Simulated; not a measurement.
# KLuO3 (Pm-3m): settings compared

The runs below take KLuO3 through band structure, with revPBE, BLYP, r2SCAN.

All numbers are computed with an electronic-structure code; they aren't measurements. Logs are shortened: lines on timing, memory, paths and dates and some standing lists are left out, and cuts for length are marked.

## Step 1: The crystal as given

It takes space group Pm-3m (No. 221, cubic). The conventional cell has a = 4.376 Å, b = 4.376 Å, c = 4.376 Å, α = 90.00°, β = 90.00°, γ = 90.00°. Lu (site symmetry m-3m) has 6 O at 2.19 Å as nearest neighbours. K (site symmetry m-3m) has 12 O at 3.09 Å as nearest neighbours. Around O (site symmetry 4/mmm) lie 2 Lu at 2.19 Å.

The cell comes from a database or a generator and needn't be the stable form of this composition.

## Step 2: Band structure, revPBE

File input.yaml:

```yaml
crystal:
  lattice:
    - [4.375635, 0.0, 0.0]
    - [0.0, 4.375635, 0.0]
    - [0.0, 0.0, 4.375635]
  atoms:
    - { symbol: Lu, position: [0.5, 0.5, 0.5] }
    - { symbol: K, position: [0.0, 0.0, 0.0] }
    - { symbol: O, position: [0.0, 0.5, 0.5] }
    - { symbol: O, position: [0.5, 0.0, 0.5] }
    - { symbol: O, position: [0.5, 0.5, 0.0] }
hamiltonian:
  xc: revpbe
  pseudopotentials: { kind: paw }
kpoints:
  mp_grid: { grid: [5, 5, 5] }
  band_path:
    path:
      - [[0.0, 0.0, 0.0], [0.0, 0.5, 0.0], [0.5, 0.5, 0.0], [0.0, 0.0, 0.0], [0.5, 0.5, 0.5], [0.0, 0.5, 0.0]]
      - [[0.5, 0.5, 0.0], [0.5, 0.5, 0.5]]
    npoints: 14
scf:
  occupations: { method: fermi_dirac, width: 0.05 }
  n_extra_bands: 12
output:
  forces: true
  stress: true
  eigenvalues: true
  fatbands: false
  write_density: true
  write_potential: true
  elf: true
  volumetric_format: npy
```

Potentials or basis: built-in PAW.

The run is started by

```sh
$ dft run input.yaml --threads 2 --pin off --max-ram 5632MiB --backend cpu --events-out ev --progress --plain --runs-dir out
```

Output:

```text
Warning: RAYON_NUM_THREADS=2 ignored (pool sized by the plan → 2); use --threads N
scf.n_extra_bands = 12 over 26 filled bands (N_el = 52.0): the run solves 38 bands
Engine: dft, aarch64-unknown-linux-gnu
Pseudopotentials: kind: paw
Pseudopotential: Lu, paw, valence charge 25, recommended cutoff 420 eV (normal), Lu.paw
Pseudopotential: K, paw, valence charge 9, recommended cutoff 420 eV (normal), K.paw
Pseudopotential: O, paw, valence charge 6, recommended cutoff 420 eV (normal), O.paw
Functional definition: revPBE
  parameter kappa = 1.245
  parameter beta = 0.06672455060314922
  exchange = pbe_x(kappa = kappa, mu = beta*pi^2/3)
  correlation = pbe_c(beta = beta)
Crystal: 5 atoms, lattice volume = 83.777 Å³
Basis set: ecut = 420 eV, 1647 PW (Γ), exchange–correlation on 60×60×60 points (8 copies of the dense FFT grid, shifted against one another)
Bands: 38, of which v1, the nominal top of the filled ones, is band 26 counted from 1 (25 counted from 0)
Symmetry: 48 space group operations
Space group: Pm-3m (ITA 221), of the structure as read, at distance tolerance 4.4e-5 Å
k-points: 10 of 125
Non-local potential: Lu, projectors of the file, l = 0: 3, l = 1: 2, l = 2: 2, l = 3: 3
Non-local potential: K, projectors of the file, l = 0: 3, l = 1: 2, l = 2: 2
Non-local potential: O, projectors of the file, l = 0: 2, l = 1: 2, l = 2: 1
PAW form: soft (Blöchl's): semilocal exchange-correlation on the pseudo side does not see the compensation charge
PAW frozen core: Lu, regenerated for the run's functional, and the local potential with it (the file was generated under x = pbe(κ = 0.804, μ = 0.2195149727645171), c = pbe(β = 0.06672455060314922))
PAW frozen core: K, regenerated for the run's functional, and the local potential with it (the file was generated under x = pbe(κ = 0.804, μ = 0.2195149727645171), c = pbe(β = 0.06672455060314922))
PAW frozen core: O, regenerated for the run's functional, and the local potential with it (the file was generated under x = pbe(κ = 0.804, μ = 0.2195149727645171), c = pbe(β = 0.06672455060314922))
PAW one-centre angular grid: Lu, 590 points (default); XC on 64 Gauss nodes
PAW one-centre angular grid: K, 110 points (default); XC on 64 Gauss nodes
PAW one-centre angular grid: O, 110 points (default); XC on 64 Gauss nodes
Initial density: superposition of atomic densities (neutral atoms: chi_scale 0, normalization atom), corrected by the library's trained network
Initial wavefunctions: pseudopotential atomic-orbital guess
Functional: x = revpbe(κ = 1.245, μ = 0.2195149727645171), c = pbe(β = 0.06672455060314922)
SCF iter   1: F=—  HF=-17990.148956 eV  |F-HF|=—  |Δ(HF+E_count)|=         —  Δρ=3.12e-2  dr2=6.20e-1  ethr=1.77e-3  ⟨swp⟩=6.2  Hψ=1872  notcnv=0  defer=13
preconditioner: auto → LDOS  [metal: Δε(μ)=0.080 eV  Ē_g=16.837 eV  σ=0.050 eV  W_gap=0.37  n_scr=26 (ndim 8)  ℏωp=28.7 eV  f_vac=0.074  D(μ)=7.38/eV (n_scr^D=80)  β→1.0]
SCF iter   2: F=—  HF=-17990.080707 eV  |F-HF|=—  |Δ(HF+E_count)|=   6.82e-2  Δρ=1.45e-2  dr2=1.29e-1  ethr=1.19e-3  ⟨swp⟩=2.0  Hψ=521  notcnv=0  defer=47
SCF iter   3: F=—  HF=-17990.102080 eV  |F-HF|=—  |Δ(HF+E_count)|=   2.14e-2  Δρ=1.69e-2  dr2=2.18e-1  ethr=2.49e-4  ⟨swp⟩=2.0  Hψ=555  notcnv=0  defer=49  recentre
SCF iter   4: F=—  HF=-17990.064106 eV  |F-HF|=—  |Δ(HF+E_count)|=   3.80e-2  Δρ=2.35e-3  dr2=1.34e-3  ethr=2.49e-4  ⟨swp⟩=2.6  Hψ=562  notcnv=0  defer=49
SCF iter   5: F=—  HF=-17990.064244 eV  |F-HF|=—  |Δ(HF+E_count)|=   1.38e-4  Δρ=7.03e-4  dr2=2.62e-4  ethr=2.58e-6  ⟨swp⟩=2.3  Hψ=822  notcnv=0  defer=49
SCF iter   6: F=—  HF=-17990.064542 eV  |F-HF|=—  |Δ(HF+E_count)|=   2.98e-4  Δρ=3.11e-4  dr2=6.38e-5  ethr=5.04e-7  ⟨swp⟩=2.1  Hψ=540  notcnv=0  defer=49
SCF iter   7: F=—  HF=-17990.064214 eV  |F-HF|=—  |Δ(HF+E_count)|=   3.28e-4  Δρ=6.98e-5  dr2=4.20e-6  ethr=1.23e-7  ⟨swp⟩=2.0  Hψ=566  notcnv=0  defer=49
SCF iter   8: F=—  HF=-17990.064214 eV  |F-HF|=—  |Δ(HF+E_count)|=   7.89e-8  Δρ=1.93e-5  dr2=2.12e-7  ethr=8.08e-9  ⟨swp⟩=2.6  Hψ=623  notcnv=0  defer=49
SCF iter   9: F=-17990.064214 eV  HF=-17990.064214 eV  |F-HF|=3.25e-9  |Δ(HF+E_count)|=   3.13e-8  Δρ=3.14e-6  dr2=4.61e-9  ethr=1.92e-10  ⟨swp⟩=15.4  Hψ=3283  notcnv=0
SCF 1 converged in 9 iterations: F = -17990.064214 eV  dr2 = 4.61e-9
NSCF: frozen V_eff on 86 k-points
SCF converged after 9 iterations
Free energy (F): -17990.064214 eV
Harris-Foulkes:  -17990.064214 eV  (|F-HF|=3.25e-9)
Internal energy: -17989.998100 eV  (E = F + TS)
E sigma→0 (E₀):  -17990.031157 eV
Entropy (-TS):   -0.066114 eV (-13.223 meV/atom)
Fermi energy:    5.630589 eV
--- Per-component energies (eV) ---
  E_band       = -220.145469
  E_kinetic    = 1197.008289
  E_local      = -9617.191654  (includes V_loc(G=0)·N_el)
  E_nonlocal   = 719.601800
  E_hartree    = 3978.398458
  E_xc         = -577.479063
  E_vxc        = -707.108939  (∫ρ·V_xc dr)
  E_paw        = -8636.468410  (= ΣΔE_a)
  E_vpaw       = 230.740321  (= ΣTr[D̂ρ^β])
  E_aug_tail   = 0.006986  (compensation charges beyond the density's cutoff)
  E_ewald      = -5053.677063
  E_core_change = -0.197443  (= ΣΔE_core)
  E_smearing   = -0.066114  (= −TS)
  E_closure    = -0.000000  (closes the sum)
  Σ components = -17990.064214   (vs F -17990.064214, Δ=0.00e0)
--- Forces (eV/Å), atoms counted from 1 ---
  atom   1  Lu     0.00000000    -0.00000000     0.00000000
  atom   2  K     -0.00000000     0.00000000     0.00000000
  atom   3  O      0.00000000    -0.00000000     0.00000000
  atom   4  O     -0.00000000    -0.00000000     0.00000000
  atom   5  O     -0.00000000    -0.00000000     0.00000000
  max |Σ_I F_I| component: 9.33e-29 eV/Å
--- Stress (GPa, compression-positive) ---
       -0.424648       0.000000       0.000000
        0.000000      -0.424648       0.000000
       -0.000000       0.000000      -0.424648
  P = ⅓ Tr σ = -0.4246 GPa (-4.246 kbar)
--- Band table (eV; the first three rows and the last of 10) ---
  k-point 0: bands = ["-47.4757", "-21.8975", "-18.2112", "-18.2112", "-18.2112", "-10.4524", "-10.0344", "-10.0344", "-5.3452", "-5.3452", "-5.3452", "3.2097", "3.2097", "3.2097", "3.4173", "3.4173", "3.4173", "3.5587", "4.4536", "4.4536", "4.4536", "5.3827", "5.3827", "5.3827", "5.9237", "5.9237", "5.9237", "11.4213", "11.9741", "11.9741", "11.9741", "13.8798", "13.8798", "15.9304", "15.9304", "16.8389", "16.8389", "16.8389"]
  k-point 1: bands = ["-47.4755", "-21.8962", "-18.2773", "-18.2099", "-18.2099", "-10.3843", "-10.0314", "-9.8668", "-5.3413", "-5.3413", "-5.3347", "3.1819", "3.2131", "3.2131", "3.4097", "3.4320", "3.4320", "3.5581", "4.1278", "4.4648", "4.4648", "5.2010", "5.2010", "5.2914", "5.3047", "5.8571", "5.8571", "12.0095", "12.0715", "12.4982", "12.4982", "14.1799", "14.2089", "15.9014", "16.5670", "16.6318", "16.7314", "16.7314"]
  k-point 2: bands = ["-47.4752", "-21.8940", "-18.3796", "-18.2078", "-18.2078", "-10.3530", "-10.0264", "-9.4976", "-5.3348", "-5.3348", "-5.3176", "3.0052", "3.2181", "3.2181", "3.3967", "3.4603", "3.4603", "3.4729", "3.5571", "4.5515", "4.5515", "4.7430", "4.8231", "4.8231", "5.1866", "5.7974", "5.7974", "12.2488", "13.2686", "13.4495", "13.4495", "14.3166", "14.8320", "15.7916", "16.1300", "16.4044", "16.4044", "17.1874"]
  k-point 9: bands = ["-47.4742", "-21.8859", "-18.3742", "-18.3737", "-18.3737", "-9.5316", "-9.4796", "-9.4796", "-5.4074", "-5.4074", "-5.3886", "2.6623", "3.1791", "3.1791", "3.4701", "3.4701", "3.4858", "3.5322", "3.5553", "3.6610", "3.6610", "3.7390", "3.7800", "3.7800", "5.7711", "5.7711", "5.8223", "14.1510", "14.4192", "14.4192", "14.8925", "15.0703", "15.0703", "16.2956", "16.8101", "16.8101", "18.1856", "18.8985"]
```

Run time: 4.8 s. Hardware: 2 threads of Arm Neoverse V1, shared host; peak memory 0.41 GiB.

What came out:

| Quantity | Value |
| --- | --- |
| Free energy | -17990.0642 eV |
| Pressure | -0.4 GPa |
| Band gap on the k mesh | none (metal or under the smearing width) |

Levels at the corners of the path, in eV from the Fermi level:
```
point  band 21  band 22  band 23  band 24  band 25  band 26  band 27  band 28  band 29  band 30
    Γ    -1.18    -0.25    -0.25    -0.25     0.29     0.29     0.29     5.79     6.34     6.34
    X    -1.00    -0.95    -0.94    -0.94    -0.46     0.16     0.16     6.65     8.01     8.01
    M    -2.07    -1.11    -1.11    -0.56    -0.56    -0.23     0.23     7.95     7.95     8.86
    Γ    -1.18    -0.25    -0.25    -0.25     0.29     0.29     0.29     5.79     6.34     6.34
    R    -2.07    -2.06    -2.06    -2.06     0.24     0.24     0.24     8.97     8.97     8.97
    X    -1.00    -0.95    -0.94    -0.94    -0.46     0.16     0.16     6.65     8.01     8.01
    M    -2.07    -1.11    -1.11    -0.56    -0.56    -0.23     0.23     7.95     7.95     8.86
    R    -2.07    -2.06    -2.06    -2.06     0.24     0.24     0.24     8.97     8.97     8.97
```

Caveat: the pressure holds a Pulay correction of +0.4 GPa for the finite cutoff; spin-orbit coupling is left out, which moves the levels of the heavy elements; the PAW data sets come from PBE, with cores solved anew for the run's functional, which leaves a small shift of forces and pressure.

## Step 3: Band structure, BLYP

input.yaml: that of step 2 with these lines changed.

```diff
@@ -12,3 +12,3 @@
 hamiltonian:
-  xc: revpbe
+  xc: blyp
   pseudopotentials: { kind: paw }
```

Potentials or basis: built-in PAW.

The run is started by

```sh
$ dft run input.yaml --threads 2 --pin off --max-ram 5632MiB --backend cpu --events-out ev --progress --plain --runs-dir out
```

Output:

```text
Warning: RAYON_NUM_THREADS=2 ignored (pool sized by the plan → 2); use --threads N
scf.n_extra_bands = 12 over 26 filled bands (N_el = 52.0): the run solves 38 bands
[... 5 set-up lines as earlier in the session ...]
Functional definition: BLYP
  parameter beta = 0.0042
  parameter a = 0.04918
  parameter b = 0.132
  parameter c = 0.2533
  parameter d = 0.349
  exchange = b88_x(beta = beta)
  correlation = lyp_c(a = a, b = b, c = c, d = d)
Crystal: 5 atoms, lattice volume = 83.777 Å³
Basis set: ecut = 420 eV, 1647 PW (Γ), exchange–correlation on 60×60×60 points (8 copies of the dense FFT grid, shifted against one another)
Bands: 38, of which v1, the nominal top of the filled ones, is band 26 counted from 1 (25 counted from 0)
[... 48 lines left out ...]
  E_aug_tail   = 0.007182  (compensation charges beyond the density's cutoff)
  E_ewald      = -5053.677063
  E_core_change = 0.061562  (= ΣΔE_core)
  E_smearing   = -0.066544  (= −TS)
  E_closure    = 0.000000  (closes the sum)
  Σ components = -18010.139354   (vs F -18010.139354, Δ=0.00e0)
--- Forces (eV/Å), atoms counted from 1 ---
  atom   1  Lu     0.00000000    -0.00000000    -0.00000000
  atom   2  K      0.00000000    -0.00000000    -0.00000000
  atom   3  O      0.00000000     0.00000000     0.00000000
  atom   4  O     -0.00000000    -0.00000000     0.00000000
  atom   5  O     -0.00000000     0.00000000    -0.00000000
  max |Σ_I F_I| component: 9.23e-29 eV/Å
--- Stress (GPa, compression-positive) ---
       -0.505119      -0.000000       0.000000
        0.000000      -0.505119       0.000000
        0.000000       0.000000      -0.505119
  P = ⅓ Tr σ = -0.5051 GPa (-5.051 kbar)
--- Band table (eV; the first three rows and the last of 10) ---
  k-point 0: bands = ["-47.3603", "-21.6695", "-18.0866", "-18.0866", "-18.0866", "-10.1800", "-9.7525", "-9.7525", "-5.1959", "-5.1959", "-5.1959", "3.3490", "3.3490", "3.3490", "3.5516", "3.5516", "3.5516", "3.6965", "4.5749", "4.5749", "4.5749", "5.4951", "5.4951", "5.4951", "6.0326", "6.0326", "6.0326", "11.4488", "12.0366", "12.0366", "12.0366", "13.8938", "13.8938", "16.0471", "16.0471", "16.8324", "16.8324", "16.8324"]
  k-point 1: bands = ["-47.3601", "-21.6681", "-18.1503", "-18.0852", "-18.0852", "-10.1118", "-9.7493", "-9.5876", "-5.1918", "-5.1918", "-5.1841", "3.3201", "3.3525", "3.3525", "3.5438", "3.5664", "3.5664", "3.6959", "4.2490", "4.5842", "4.5842", "5.3128", "5.3128", "5.4053", "5.4155", "5.9663", "5.9663", "12.0377", "12.1346", "12.5583", "12.5583", "14.1949", "14.2236", "16.0189", "16.5645", "16.7305", "16.7328", "16.7328"]
  k-point 2: bands = ["-47.3598", "-21.6658", "-18.2492", "-18.0831", "-18.0831", "-10.0806", "-9.7441", "-9.2222", "-5.1851", "-5.1851", "-5.1647", "3.1363", "3.3576", "3.3576", "3.5302", "3.5949", "3.5949", "3.6041", "3.6949", "4.6667", "4.6667", "4.8560", "4.9360", "4.9360", "5.2957", "5.9067", "5.9067", "12.3131", "13.2978", "13.5029", "13.5029", "14.3558", "14.8413", "15.9171", "16.1323", "16.4202", "16.4202", "17.1917"]
  k-point 9: bands = ["-47.3588", "-21.6574", "-18.2438", "-18.2433", "-18.2433", "-9.2576", "-9.2039", "-9.2039", "-5.2601", "-5.2601", "-5.2402", "2.7890", "3.3125", "3.3125", "3.5998", "3.5998", "3.6081", "3.6680", "3.6930", "3.7925", "3.7925", "3.8655", "3.9033", "3.9033", "5.8816", "5.8816", "5.9330", "14.1972", "14.4616", "14.4616", "14.8959", "15.1029", "15.1029", "16.2344", "16.7982", "16.7982", "18.2040", "18.9143"]
```

Wall time 5.1 s (2 threads of Arm Neoverse V1, shared host); peak memory 0.41 GiB.

What came out:

| Quantity | Value |
| --- | --- |
| Free energy | -18010.1394 eV |
| Pressure | -0.5 GPa |
| Band gap on the k mesh | none (metal or under the smearing width) |

Levels at the corners of the path, in eV from the Fermi level:
| point | band 22 | band 23 | band 24 | band 25 | band 26 | band 27 | band 28 | band 29 |
| --- | --- | --- | --- | --- | --- | --- | --- | --- |
| Γ | -0.25 | -0.25 | -0.25 | 0.29 | 0.29 | 0.29 | 5.71 | 6.29 |
| X | -0.95 | -0.93 | -0.93 | -0.47 | 0.16 | 0.16 | 6.61 | 7.95 |
| M | -1.11 | -1.11 | -0.55 | -0.55 | -0.22 | 0.22 | 7.89 | 7.89 |
| Γ | -0.25 | -0.25 | -0.25 | 0.29 | 0.29 | 0.29 | 5.71 | 6.29 |
| R | -2.04 | -2.04 | -2.04 | 0.24 | 0.24 | 0.24 | 8.90 | 8.90 |
| X | -0.95 | -0.93 | -0.93 | -0.47 | 0.16 | 0.16 | 6.61 | 7.95 |
| M | -1.11 | -1.11 | -0.55 | -0.55 | -0.22 | 0.22 | 7.89 | 7.89 |
| R | -2.04 | -2.04 | -2.04 | 0.24 | 0.24 | 0.24 | 8.90 | 8.90 |

Caveat: the pressure holds a Pulay correction of +0.6 GPa for the finite cutoff; spin-orbit coupling is left out, which moves the levels of the heavy elements; the PAW data sets come from PBE, with cores solved anew for the run's functional, which leaves a small shift of forces and pressure.

(Part 1 of 2 ends here.)
